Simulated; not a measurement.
**SiGeS+ (doublet): correlated methods under varied settings**

What do other methods and options give for SiGeS+ (doublet) at this geometry, and how long do they take?

The runs use an electronic-structure code, Gaussian basis; the settings change from run to run.

26 further runs of the same task are left out: 2 for a known fault of the program, 12 that didn't finish, 12 set aside as unsound or not needed.

### Step 1. What is computed

The geometry is a PBE0/def2-TZVP stationary point (not a proven minimum) of the parent state, kept for this charge and spin. No spin-orbit coupling is included. The filled d shell of Ge may be among the frozen orbitals whatever the setting's name suggests; the logs give the count.

3 atoms, charge 1, spin multiplicity 2.

Atoms are counted from 1 here; the program's logs count them from 0.

Bond lengths: Ge1–Si2 2.313 Å, Si2–S3 1.935 Å. Angles: Ge1–Si2–S3 180.0°.

### Step 2. MRCISD+Q(1,3)/STO-3G

File in.yaml:

```yaml
crystal:
  periodic: [false, false, false]
  atoms:
    - {symbol: Ge, position_ang: [0.000000, 0.000000, 2.186933]}
    - {symbol: Si, position_ang: [0.000000, 0.000000, -0.125967]}
    - {symbol: S, position_ang: [0.000000, 0.000000, -2.060967]}
basis:
  gaussian: {orbitals: STO-3G}
total_charge: 1
magnetization: {spin_polarized: false, initial_magnetization: 1}
correlation: {method: fic_mrcisd_q, electrons: all, active_space: {window: {electrons: 1, orbitals: 3}}}
```

Run with:

```
dft run in.yaml --threads 1 --pin off --events-out ev --progress --plain --max-ram 2393MiB
```

Output:

```text
Functional definition: HF
  name "HF"
  cite "Fock, Z. Phys. 61, 126 (1930) doi:10.1007/BF01340294"
  parent pbe
  exchange = exact_x
  correlation = 0
361 factors; integrals over basis functions are off by at most 1.4e-5 eV
mean field evaluation 1: about -74287.7776 eV, gradient 3.2e1 eV
mean field evaluation 2: about -74287.7892 eV, gradient 3.2e1 eV
mean field evaluation 4: about -74294.3469 eV, gradient 4.0e0 eV
mean field evaluation 8: about -74294.8065 eV, gradient 1.3e-1 eV
mean field evaluation 16: about -74294.8062 eV, gradient 2.3e-4 eV
mean field evaluation 32: about -74268.2723 eV, gradient 7.0e1 eV
mean field -74294.80588984 eV, -2730.2837576233 hartree, gradient 3.4e-6 eV, S^2 0.750000; 3 other end points of the search recorded, 0 dependent functions left out
reference -74294.80588984 eV, -2730.2837576233 hartree; 31, 30 occupied and 5, 6 virtual orbitals, 361 factors
state -74294.80588984 eV, -2730.2837576233 hartree
contracted CI cycle   1: correlation 0.00000000 eV, 0.0000000000 hartree, residual 1.22e1 eV
contracted CI cycle   2: correlation -3.27515360 eV, -0.1203596750 hartree, residual 3.08e0 eV
contracted CI cycle   3: correlation -3.65167734 eV, -0.1341966672 hartree, residual 1.40e0 eV
contracted CI cycle   4: correlation -3.72022701 eV, -0.1367158211 hartree, residual 5.60e-1 eV
contracted CI cycle   5: correlation -3.72874590 eV, -0.1370288845 hartree, residual 2.13e-1 eV
contracted CI cycle   6: correlation -3.72976415 eV, -0.1370663043 hartree, residual 7.09e-2 eV
contracted CI cycle   7: correlation -3.72989290 eV, -0.1370710358 hartree, residual 3.07e-2 eV
contracted CI cycle   8: correlation -3.72990728 eV, -0.1370715643 hartree, residual 1.28e-2 eV
contracted CI cycle   9: correlation -3.72991010 eV, -0.1370716679 hartree, residual 5.96e-3 eV
contracted CI cycle  10: correlation -3.72991081 eV, -0.1370716942 hartree, residual 2.47e-3 eV
state -74294.80588984 eV, -2730.2837576233 hartree; corrected -74299.10551726 eV, -2730.4417660169 hartree
WARN: 2 active orbitals are nearly empty or full. The corrections depend on them more than the energy does, and are more stable in an active space without them
Total energy: -74299.10551726 eV, -2730.4417660169 hartree
```

It took 3.6 s on 1 thread of Arm Neoverse N1, shared host.

From the report: 2 determinants; active occupations 1.00, 0.00, 0.00. 

### Step 3. CCSDT on ROHF/STO-3G

Edit in.yaml of step 2 so:

```diff
@@ -10,2 +10,4 @@
 magnetization: {spin_polarized: false, initial_magnetization: 1}
-correlation: {method: fic_mrcisd_q, electrons: all, active_space: {window: {electrons: 1, orbitals: 3}}}
+correlation: {method: ccsdt, electrons: outside_noble_gas}
+accuracy: high
+output: {forces: true}
```

Launched as before.

Output:

```text
Functional definition: HF
  name "HF"
  cite "Fock, Z. Phys. 61, 126 (1930) doi:10.1007/BF01340294"
  parent pbe
  exchange = exact_x
  correlation = 0
544 factors; integrals over basis functions are off by at most 1.1e-8 eV
mean field evaluation 1: about -74287.7596 eV, gradient 3.2e1 eV
mean field evaluation 2: about -74287.7904 eV, gradient 3.2e1 eV
mean field evaluation 4: about -74294.3491 eV, gradient 4.0e0 eV
mean field evaluation 8: about -74294.8092 eV, gradient 1.3e-1 eV
mean field evaluation 16: about -74268.3256 eV, gradient 7.0e1 eV
mean field evaluation 32: about -74292.1066 eV, gradient 5.3e-1 eV
mean field evaluation 64: about -74292.1072 eV, gradient 3.1e-2 eV
mean field evaluation 96: about -74290.9123 eV, gradient 2.3e-4 eV
mean field evaluation 128: about -74293.5619 eV, gradient 4.1e0 eV
mean field evaluation 160: about -74290.9123 eV, gradient 6.5e-4 eV
mean field evaluation 192: about -74285.9255 eV, gradient 2.5e0 eV
mean field evaluation 224: about -74286.8606 eV, gradient 6.1e0 eV
mean field -74294.80593645 eV, -2730.2837593362 hartree, gradient 5.9e-8 eV, S^2 0.750000; 4 other end points of the search recorded, 0 dependent functions left out
mean field evaluation 256: about -74295.1982 eV, gradient 1.5e-1 eV
mean field evaluation 288: about -74295.1660 eV, gradient 1.8e-1 eV
mean field evaluation 320: about -74294.8527 eV, gradient 1.5e-2 eV
mean field evaluation 352: about -74294.9566 eV, gradient 1.7e0 eV
mean field evaluation 384: about -74292.2794 eV, gradient 8.5e0 eV
mean field evaluation 416: about -74288.9085 eV, gradient 8.3e0 eV
mean field evaluation 448: about -74295.1983 eV, gradient 1.5e-1 eV
determinant -74294.80593645 eV, -2730.2837593362 hartree, with singles and doubles -74298.76079645 eV, -2730.4290977606 hartree
determinant -74292.10724932 eV, -2730.1845844134 hartree, with singles and doubles -74295.48166314 eV, -2730.3085918343 hartree
determinant -74294.67130151 eV, -2730.2788115937 hartree, with singles and doubles -74298.77012263 eV, -2730.4294404914 hartree
determinant -74294.67130151 eV, -2730.2788115937 hartree, with singles and doubles -74298.77025342 eV, -2730.4294452980 hartree
determinant -74294.80593645 eV, -2730.2837593362 hartree, with singles and doubles -74298.76250703 eV, -2730.4291606233 hartree
unrestricted determinant -74295.19968690 eV, -2730.2982293983 hartree, S^2 1.3951
24 core orbitals not correlated, not the lowest: weight in the atoms' cores, before any rotation towards them, 0.693 or more for the frozen orbitals, at most 0.380 for the correlated occupied ones
reference -74294.80593645 eV, -2730.2837593362 hartree; 7, 6 occupied and 5, 6 virtual orbitals, 544 factors
second order -3.68161569 eV of doubles, -0.00826965 eV of singles
cycle   1  -3.33438074 eV  change    3.6e-1 eV  update   2.3e-1
cycle   2  -3.92436259 eV  change   -5.9e-1 eV  update   1.9e-1
cycle   3  -4.26625752 eV  change   -3.4e-1 eV  update   4.2e-2
cycle   4  -4.28409925 eV  change   -1.8e-2 eV  update   2.4e-2
cycle   5  -4.26312512 eV  change    2.1e-2 eV  update   1.4e-2
cycle   6  -4.27715942 eV  change   -1.4e-2 eV  update   7.7e-3
cycle   7  -4.29009361 eV  change   -1.3e-2 eV  update   4.6e-3
cycle   8  -4.28817100 eV  change    1.9e-3 eV  update   3.0e-3
cycle   9  -4.28519705 eV  change    3.0e-3 eV  update   1.6e-3
cycle  10  -4.28785299 eV  change   -2.7e-3 eV  update   1.1e-3
cycle  11  -4.28727195 eV  change    5.8e-4 eV  update   6.6e-4
cycle  12  -4.28750352 eV  change   -2.3e-4 eV  update   3.9e-4
cycle  13  -4.28747105 eV  change    3.2e-5 eV  update   2.7e-4
cycle  14  -4.28741980 eV  change    5.1e-5 eV  update   1.6e-4
cycle  15  -4.28727740 eV  change    1.4e-4 eV  update   1.0e-4
cycle  16  -4.28734274 eV  change   -6.5e-5 eV  update   6.1e-5
cycle  17  -4.28739049 eV  change   -4.8e-5 eV  update   4.1e-5
cycle  18  -4.28740015 eV  change   -9.7e-6 eV  update   3.0e-5
cycle  19  -4.28742488 eV  change   -2.5e-5 eV  update   2.1e-5
cycle  20  -4.28743955 eV  change   -1.5e-5 eV  update   1.2e-5
cycle  21  -4.28743035 eV  change    9.2e-6 eV  update   6.4e-6
cycle  22  -4.28742926 eV  change    1.1e-6 eV  update   5.5e-6
cycle  23  -4.28742904 eV  change    2.2e-7 eV  update   3.1e-6
cycle  24  -4.28742823 eV  change    8.1e-7 eV  update   1.9e-6
cycle  25  -4.28742758 eV  change    6.6e-7 eV  update   1.4e-6
cycle  26  -4.28742817 eV  change   -6.0e-7 eV  update   9.4e-7
cycle  27  -4.28742825 eV  change   -7.5e-8 eV  update   6.1e-7
cycle  28  -4.28742776 eV  change    4.8e-7 eV  update   4.7e-7
cycle  29  -4.28742775 eV  change    1.8e-8 eV  update   3.8e-7
cycle  30  -4.28742756 eV  change    1.9e-7 eV  update   2.2e-7
cycle  31  -4.28742751 eV  change    4.8e-8 eV  update   1.3e-7
cycle  32  -4.28742748 eV  change    2.9e-8 eV  update   8.5e-8
cycle  33  -4.28742628 eV  change    1.2e-6 eV  update   2.3e-7
cycle  34  -4.28742612 eV  change    1.6e-7 eV  update   9.8e-8
cycle  35  -4.28742593 eV  change    1.9e-7 eV  update   5.5e-8
cycle  36  -4.28742593 eV  change    6.6e-9 eV  update   3.1e-8
cycle  37  -4.28742592 eV  change    1.2e-8 eV  update   1.8e-8
cycle  38  -4.28742592 eV  change   -6.0e-9 eV  update   8.3e-9
cycle  39  -4.28742592 eV  change    2.1e-9 eV  update   4.4e-9
cycle  40  -4.28742592 eV  change   -3.2e-9 eV  update   3.1e-9
cycle  41  -4.28742592 eV  change  -6.1e-10 eV  update   2.0e-9
cycle  42  -4.28742592 eV  change   -1.8e-9 eV  update   1.1e-9
cycle  43  -4.28742592 eV  change  -2.0e-10 eV  update  8.1e-10
the calculation of the forces begins
Total energy: -74299.09336237 eV, -2730.4413193329 hartree
Atom 0 at     0.000000     0.000000     2.186933 Å, force     0.000000     0.000000     0.997611 eV/Å
Atom 1 at     0.000000     0.000000    -0.125967 Å, force    -0.000000    -0.000000    -1.515789 eV/Å
Atom 2 at     0.000000     0.000000    -2.060967 Å, force    -0.000000     0.000000     0.518178 eV/Å
Dipole moment:     0.000000     0.000000    -0.089816 e Å
```

Run time: 22 s. Hardware: 1 thread of Arm Neoverse N1, shared host.

From the report: correlation -4.2874 eV; T1 0.038; largest double amplitude 0.12.

### Step 4. MRCISD+Q(3,4)/STO-3G

Edit in.yaml of step 3 so:

```diff
@@ -10,4 +10,3 @@
 magnetization: {spin_polarized: false, initial_magnetization: 1}
-correlation: {method: ccsdt, electrons: outside_noble_gas}
-accuracy: high
-output: {forces: true}
+hamiltonian: {pseudopotentials: {relativity: scalar}}
+correlation: {method: fic_mrcisd_q, electrons: outside_noble_gas, active_space: {window: {electrons: 3, orbitals: 4}}}
```

Same command.

Output:

```text
Functional definition: HF
  name "HF"
  cite "Fock, Z. Phys. 61, 126 (1930) doi:10.1007/BF01340294"
  parent pbe
  exchange = exact_x
  correlation = 0
361 factors; integrals over basis functions are off by at most 1.4e-5 eV
mean field evaluation 1: about -74780.5152 eV, gradient 3.2e1 eV
mean field evaluation 2: about -74780.5268 eV, gradient 3.2e1 eV
mean field evaluation 4: about -74787.0764 eV, gradient 4.1e0 eV
mean field evaluation 8: about -74787.5342 eV, gradient 1.3e-1 eV
mean field evaluation 16: about -74787.5337 eV, gradient 2.3e-4 eV
mean field evaluation 32: about -74760.8654 eV, gradient 7.0e1 eV
mean field -74787.53349059 eV, -2748.3911629684 hartree, gradient 3.4e-6 eV, S^2 0.750000; 3 other end points of the search recorded, 0 dependent functions left out
reference -74787.53349059 eV, -2748.3911629684 hartree; 31, 30 occupied and 5, 6 virtual orbitals, 361 factors
state -74788.55712663 eV, -2748.4287808989 hartree
contracted CI cycle   1: correlation 0.00000000 eV, 0.0000000000 hartree, residual 8.89e0 eV
contracted CI cycle   2: correlation -2.37332256 eV, -0.0872179956 hartree, residual 2.54e0 eV
contracted CI cycle   3: correlation -2.65977060 eV, -0.0977447668 hartree, residual 9.88e-1 eV
contracted CI cycle   4: correlation -2.70006919 eV, -0.0992257125 hartree, residual 3.61e-1 eV
contracted CI cycle   5: correlation -2.70550098 eV, -0.0994253271 hartree, residual 1.49e-1 eV
contracted CI cycle   6: correlation -2.70649958 eV, -0.0994620249 hartree, residual 7.30e-2 eV
contracted CI cycle   7: correlation -2.70673802 eV, -0.0994707875 hartree, residual 3.27e-2 eV
contracted CI cycle   8: correlation -2.70678064 eV, -0.0994723539 hartree, residual 1.40e-2 eV
contracted CI cycle   9: correlation -2.70678842 eV, -0.0994726399 hartree, residual 5.77e-3 eV
contracted CI cycle  10: correlation -2.70678980 eV, -0.0994726905 hartree, residual 2.14e-3 eV
contracted CI cycle  11: correlation -2.70678999 eV, -0.0994726973 hartree, residual 1.00e-3 eV
state -74788.55712663 eV, -2748.4287808989 hartree; corrected -74791.63201429 eV, -2748.5417809362 hartree
state -74788.55502535 eV, -2748.4287036784 hartree
contracted CI cycle   1: correlation 0.00000000 eV, 0.0000000000 hartree, residual 8.89e0 eV
contracted CI cycle   2: correlation -2.29527336 eV, -0.0843497400 hartree, residual 2.96e0 eV
contracted CI cycle   3: correlation -2.66073564 eV, -0.0977802311 hartree, residual 1.07e0 eV
contracted CI cycle   4: correlation -2.70896118 eV, -0.0995524872 hartree, residual 5.12e-1 eV
contracted CI cycle   5: correlation -2.71940258 eV, -0.0999362015 hartree, residual 2.50e-1 eV
contracted CI cycle   6: correlation -2.72206912 eV, -0.1000341951 hartree, residual 1.29e-1 eV
contracted CI cycle   7: correlation -2.72287302 eV, -0.1000637379 hartree, residual 6.65e-2 eV
contracted CI cycle   8: correlation -2.72303287 eV, -0.1000696124 hartree, residual 2.83e-2 eV
contracted CI cycle   9: correlation -2.72306320 eV, -0.1000707268 hartree, residual 1.11e-2 eV
contracted CI cycle  10: correlation -2.72306830 eV, -0.1000709143 hartree, residual 5.25e-3 eV
contracted CI cycle  11: correlation -2.72306947 eV, -0.1000709571 hartree, residual 2.53e-3 eV
contracted CI cycle  12: correlation -2.72306974 eV, -0.1000709671 hartree, residual 1.19e-3 eV
state -74788.55502535 eV, -2748.4287036784 hartree; corrected -74791.65915198 eV, -2748.5427782278 hartree
state -74788.55502535 eV, -2748.4287036784 hartree; corrected -74791.65915198 eV, -2748.5427782278 hartree
the orbitals are reached from a further start. From the first start the search ends at -74788.55694588 eV, -2748.4287742564 hartree
WARN: the results are in doubt because another end's mean lies 0.002 eV lower, and its corrected mean 0.027 eV higher
Total energy: -74791.65915198 eV, -2748.5427782278 hartree
Relativity: scalar
In doubt: another end's mean lies 0.002 eV lower, and its corrected mean 0.027 eV higher
```

It took 8.5 s on 1 thread of Arm Neoverse N1, shared host.

From the report: 6 determinants; active occupations 1.81, 1.00, 0.19, 0.00. Mind the lines of doubt at the end of the log.

### Step 5. CCSD(T)/6-31G

File in.yaml:

```yaml
crystal:
  periodic: [false, false, false]
  atoms:
    - {symbol: Ge, position_ang: [0.000000, 0.000000, 2.186933]}
    - {symbol: Si, position_ang: [0.000000, 0.000000, -0.125967]}
    - {symbol: S, position_ang: [0.000000, 0.000000, -2.060967]}
basis:
  gaussian: {orbitals: 6-31G, point_charges: [{charge: 0.50, position_ang: [2.541, -0.093, -0.553]}]}
total_charge: 1
magnetization: {spin_polarized: true, initial_magnetization: 1}
hamiltonian: {xc: {name: r2SCAN}}
correlation: {method: ccsd_t, electrons: outside_noble_gas}
```

The command is unchanged.

Output:

```text
Functional definition: r2SCAN
  name "r2SCAN"
  cite "Furness, Kaplan, Ning, Perdew & Sun, J. Phys. Chem. Lett. 11, 8208 (2020) doi:10.1021/acs.jpclett.0c02405"
  cite "Furness, Kaplan, Ning, Perdew & Sun, J. Phys. Chem. Lett. 11, 9248 (2020) doi:10.1021/acs.jpclett.0c03077"
  parent r2scan
  parameter k0 = 0.174
  parameter k1 = 0.065
  parameter a1 = 4.9479
  exchange = r2scan_x(k0 = k0, k1 = k1, a1 = a1)
  correlation = r2scan_c
530 factors; integrals over basis functions are off by at most 1.3e-4 eV
mean field evaluation 1: about -75197.3016 eV, gradient 3.0e1 eV
mean field evaluation 2: about -75197.3027 eV, gradient 3.0e1 eV
mean field evaluation 4: about -75197.3405 eV, gradient 3.4e1 eV
mean field evaluation 8: about -75206.2807 eV, gradient 3.9e-1 eV
mean field evaluation 16: about -75206.2741 eV, gradient 1.5e-3 eV
mean field evaluation 32: about -75206.2735 eV, gradient 1.4e-1 eV
mean field evaluation 64: about -75164.6186 eV, gradient 3.1e1 eV
mean field -75206.27407220 eV, -2763.7795955098 hartree, gradient 8.4e-6 eV, S^2 0.753922; 5 other end points of the search recorded, 0 dependent functions left out
24 core orbitals not correlated: weight in the atoms' cores, before any rotation towards them, 0.999 or more for the frozen orbitals, at most 0.000 for the correlated occupied ones
reference -75130.36860626 eV, -2760.9901210872 hartree; 7, 6 occupied and 24, 25 virtual orbitals, 530 factors
second order -4.65160511 eV of doubles, -0.37966162 eV of singles
cycle   1  -4.44922585 eV  change    5.5e-1 eV  update   2.0e-1
cycle   2  -4.84141293 eV  change   -3.9e-1 eV  update   9.6e-2
cycle   3  -4.93806528 eV  change   -9.7e-2 eV  update   2.4e-2
cycle   4  -4.95689215 eV  change   -1.9e-2 eV  update   9.4e-3
cycle   5  -4.95893457 eV  change   -2.0e-3 eV  update   3.8e-3
cycle   6  -4.95938224 eV  change   -4.5e-4 eV  update   1.6e-3
cycle   7  -4.95869510 eV  change    6.9e-4 eV  update   7.5e-4
cycle   8  -4.95866874 eV  change    2.6e-5 eV  update   3.6e-4
cycle   9  -4.95879915 eV  change   -1.3e-4 eV  update   2.0e-4
cycle  10  -4.95873208 eV  change    6.7e-5 eV  update   8.7e-5
cycle  11  -4.95874044 eV  change   -8.4e-6 eV  update   4.1e-5
cycle  12  -4.95875238 eV  change   -1.2e-5 eV  update   2.0e-5
cycle  13  -4.95874909 eV  change    3.3e-6 eV  update   9.2e-6
perturbative correction -0.28197292 eV, -0.0103623137 hartree
Total energy: -75135.60932827 eV, -2761.1827140688 hartree
```

Run time: 20 s. Hardware: 1 thread of Arm Neoverse N1, shared host.

From the report: ⟨S²⟩ of the determinant 0.754 (pure doublet: 0.75); correlation -5.2407 eV; T1 0.024; largest double amplitude 0.09. The orbitals are Kohn-Sham ones, so correlation energy and T1 don't compare with those on Hartree-Fock orbitals.

### Step 6. BCCD/cc-pVDZ

File in.yaml:

```yaml
crystal:
  periodic: [false, false, false]
  atoms:
    - {symbol: Ge, position_ang: [0.000000, 0.000000, 2.186933]}
    - {symbol: Si, position_ang: [0.000000, 0.000000, -0.125967]}
    - {symbol: S, position_ang: [0.000000, 0.000000, -2.060967]}
basis:
  gaussian: {orbitals: cc-pVDZ}
total_charge: 1
magnetization: {spin_polarized: false, initial_magnetization: 1}
hamiltonian: {xc: {name: PBE}}
correlation: {method: bccd, electrons: outside_noble_gas}
```

Same command.

Output:

```text
Functional definition: PBE
  name "PBE"
  cite "Perdew, Burke & Ernzerhof, Phys. Rev. Lett. 77, 3865 (1996) doi:10.1103/PhysRevLett.77.3865"
  parent pbe
  parameter kappa = 0.804
  parameter beta = 0.06672455060314922
  exchange = pbe_x(kappa = kappa, mu = beta*pi^2/3)
  correlation = pbe_c(beta = beta)
706 factors; integrals over basis functions are off by at most 7.8e-4 eV
mean field evaluation 1: about -75195.1357 eV, gradient 4.4e1 eV
mean field evaluation 2: about -75195.1295 eV, gradient 4.4e1 eV
mean field evaluation 4: about -75202.0194 eV, gradient 2.6e1 eV
mean field evaluation 8: about -75204.5244 eV, gradient 2.0e0 eV
mean field evaluation 16: about -75204.5547 eV, gradient 7.3e-2 eV
mean field evaluation 32: about -75204.5548 eV, gradient 1.2e-5 eV
mean field evaluation 64: about -75204.5548 eV, gradient 3.4e-3 eV
mean field evaluation 96: about -75204.5564 eV, gradient 2.4e-1 eV
mean field evaluation 128: about -75184.9797 eV, gradient 2.1e1 eV
mean field -75204.55478116 eV, -2763.7164127294 hartree, gradient 3.4e-6 eV, S^2 0.750000; 5 other end points of the search recorded, 0 dependent functions left out
mean field evaluation 160: about -75144.3478 eV, gradient 7.2e-1 eV
mean field evaluation 192: about -75144.3582 eV, gradient 5.8e-1 eV
mean field evaluation 224: about -75143.1203 eV, gradient 6.6e-3 eV
mean field evaluation 256: about -75144.0665 eV, gradient 2.1e0 eV
mean field evaluation 288: about -75144.3988 eV, gradient 1.2e-1 eV
mean field evaluation 320: about -75144.4004 eV, gradient 5.3e-2 eV
24 core orbitals not correlated: weight in the atoms' cores, before any rotation towards them, 0.999 or more for the frozen orbitals, at most 0.000 for the correlated occupied ones
reference -75143.15458589 eV, -2761.4599971718 hartree; 7, 6 occupied and 32, 33 virtual orbitals, 706 factors
second order -7.93421966 eV of doubles, -0.58321247 eV of singles
cycle   1  -7.98097677 eV  change    5.0e-1 eV  update   2.1e-1
cycle   2  -8.47683896 eV  change   -5.0e-1 eV  update   1.5e-1
cycle   3  -8.62352893 eV  change   -1.5e-1 eV  update   2.9e-2
cycle   4  -8.65638927 eV  change   -3.3e-2 eV  update   1.2e-2
cycle   5  -8.66032707 eV  change   -3.9e-3 eV  update   5.8e-3
cycle   6  -8.65844547 eV  change    1.9e-3 eV  update   2.4e-3
cycle   7  -8.65712813 eV  change    1.3e-3 eV  update   1.2e-3
cycle   8  -8.65746210 eV  change   -3.3e-4 eV  update   5.9e-4
cycle   9  -8.65756603 eV  change   -1.0e-4 eV  update   2.4e-4
cycle  10  -8.65744566 eV  change    1.2e-4 eV  update   1.3e-4
cycle  11  -8.65744196 eV  change    3.7e-6 eV  update   6.3e-5
cycle  12  -8.65746838 eV  change   -2.6e-5 eV  update   3.3e-5
cycle  13  -8.65745826 eV  change    1.0e-5 eV  update   1.7e-5
cycle  14  -8.65746298 eV  change   -4.7e-6 eV  update   9.6e-6
Total energy: -75151.81204887 eV, -2761.7781530681 hartree
```

It took 49 s on 1 thread of Arm Neoverse N1, shared host.

From the report: correlation -8.6575 eV; largest double amplitude 0.07.

### Step 7. The runs in one table

 † marks a result that the program doubts.

```
                                                    level         correlated  functions  energy (eV)   time
                                   MRCISD+Q(1,3)/STO-3G †                all         36  -74299.1055  3.6 s
                                     CCSDT on ROHF/STO-3G  outside noble gas         36  -74299.0934   22 s
                  MRCISD+Q(3,4)/STO-3G (relativity set) †  outside noble gas         36  -74791.6592  8.5 s
CCSD(T)/6-31G (beside a point charge, on r2SCAN orbitals)  outside noble gas         55  -75135.6093   20 s
                           BCCD/cc-pVDZ (on PBE orbitals)  outside noble gas         63  -75151.8120   49 s
```

### Step 8. Summary of results

| quantity | value |
| --- | --- |
| runs | 5 |
| quickest | MRCISD+Q(1,3)/STO-3G †, 3.6 s |
| slowest | BCCD/cc-pVDZ (on PBE orbitals), 49 s |

In words: Total energies in different bases, with other cores or another treatment of relativity can't be set against each other. BCCD/cc-pVDZ (on PBE orbitals) took 13 times as long as MRCISD+Q(1,3)/STO-3G †; the jobs differ in more than the method.
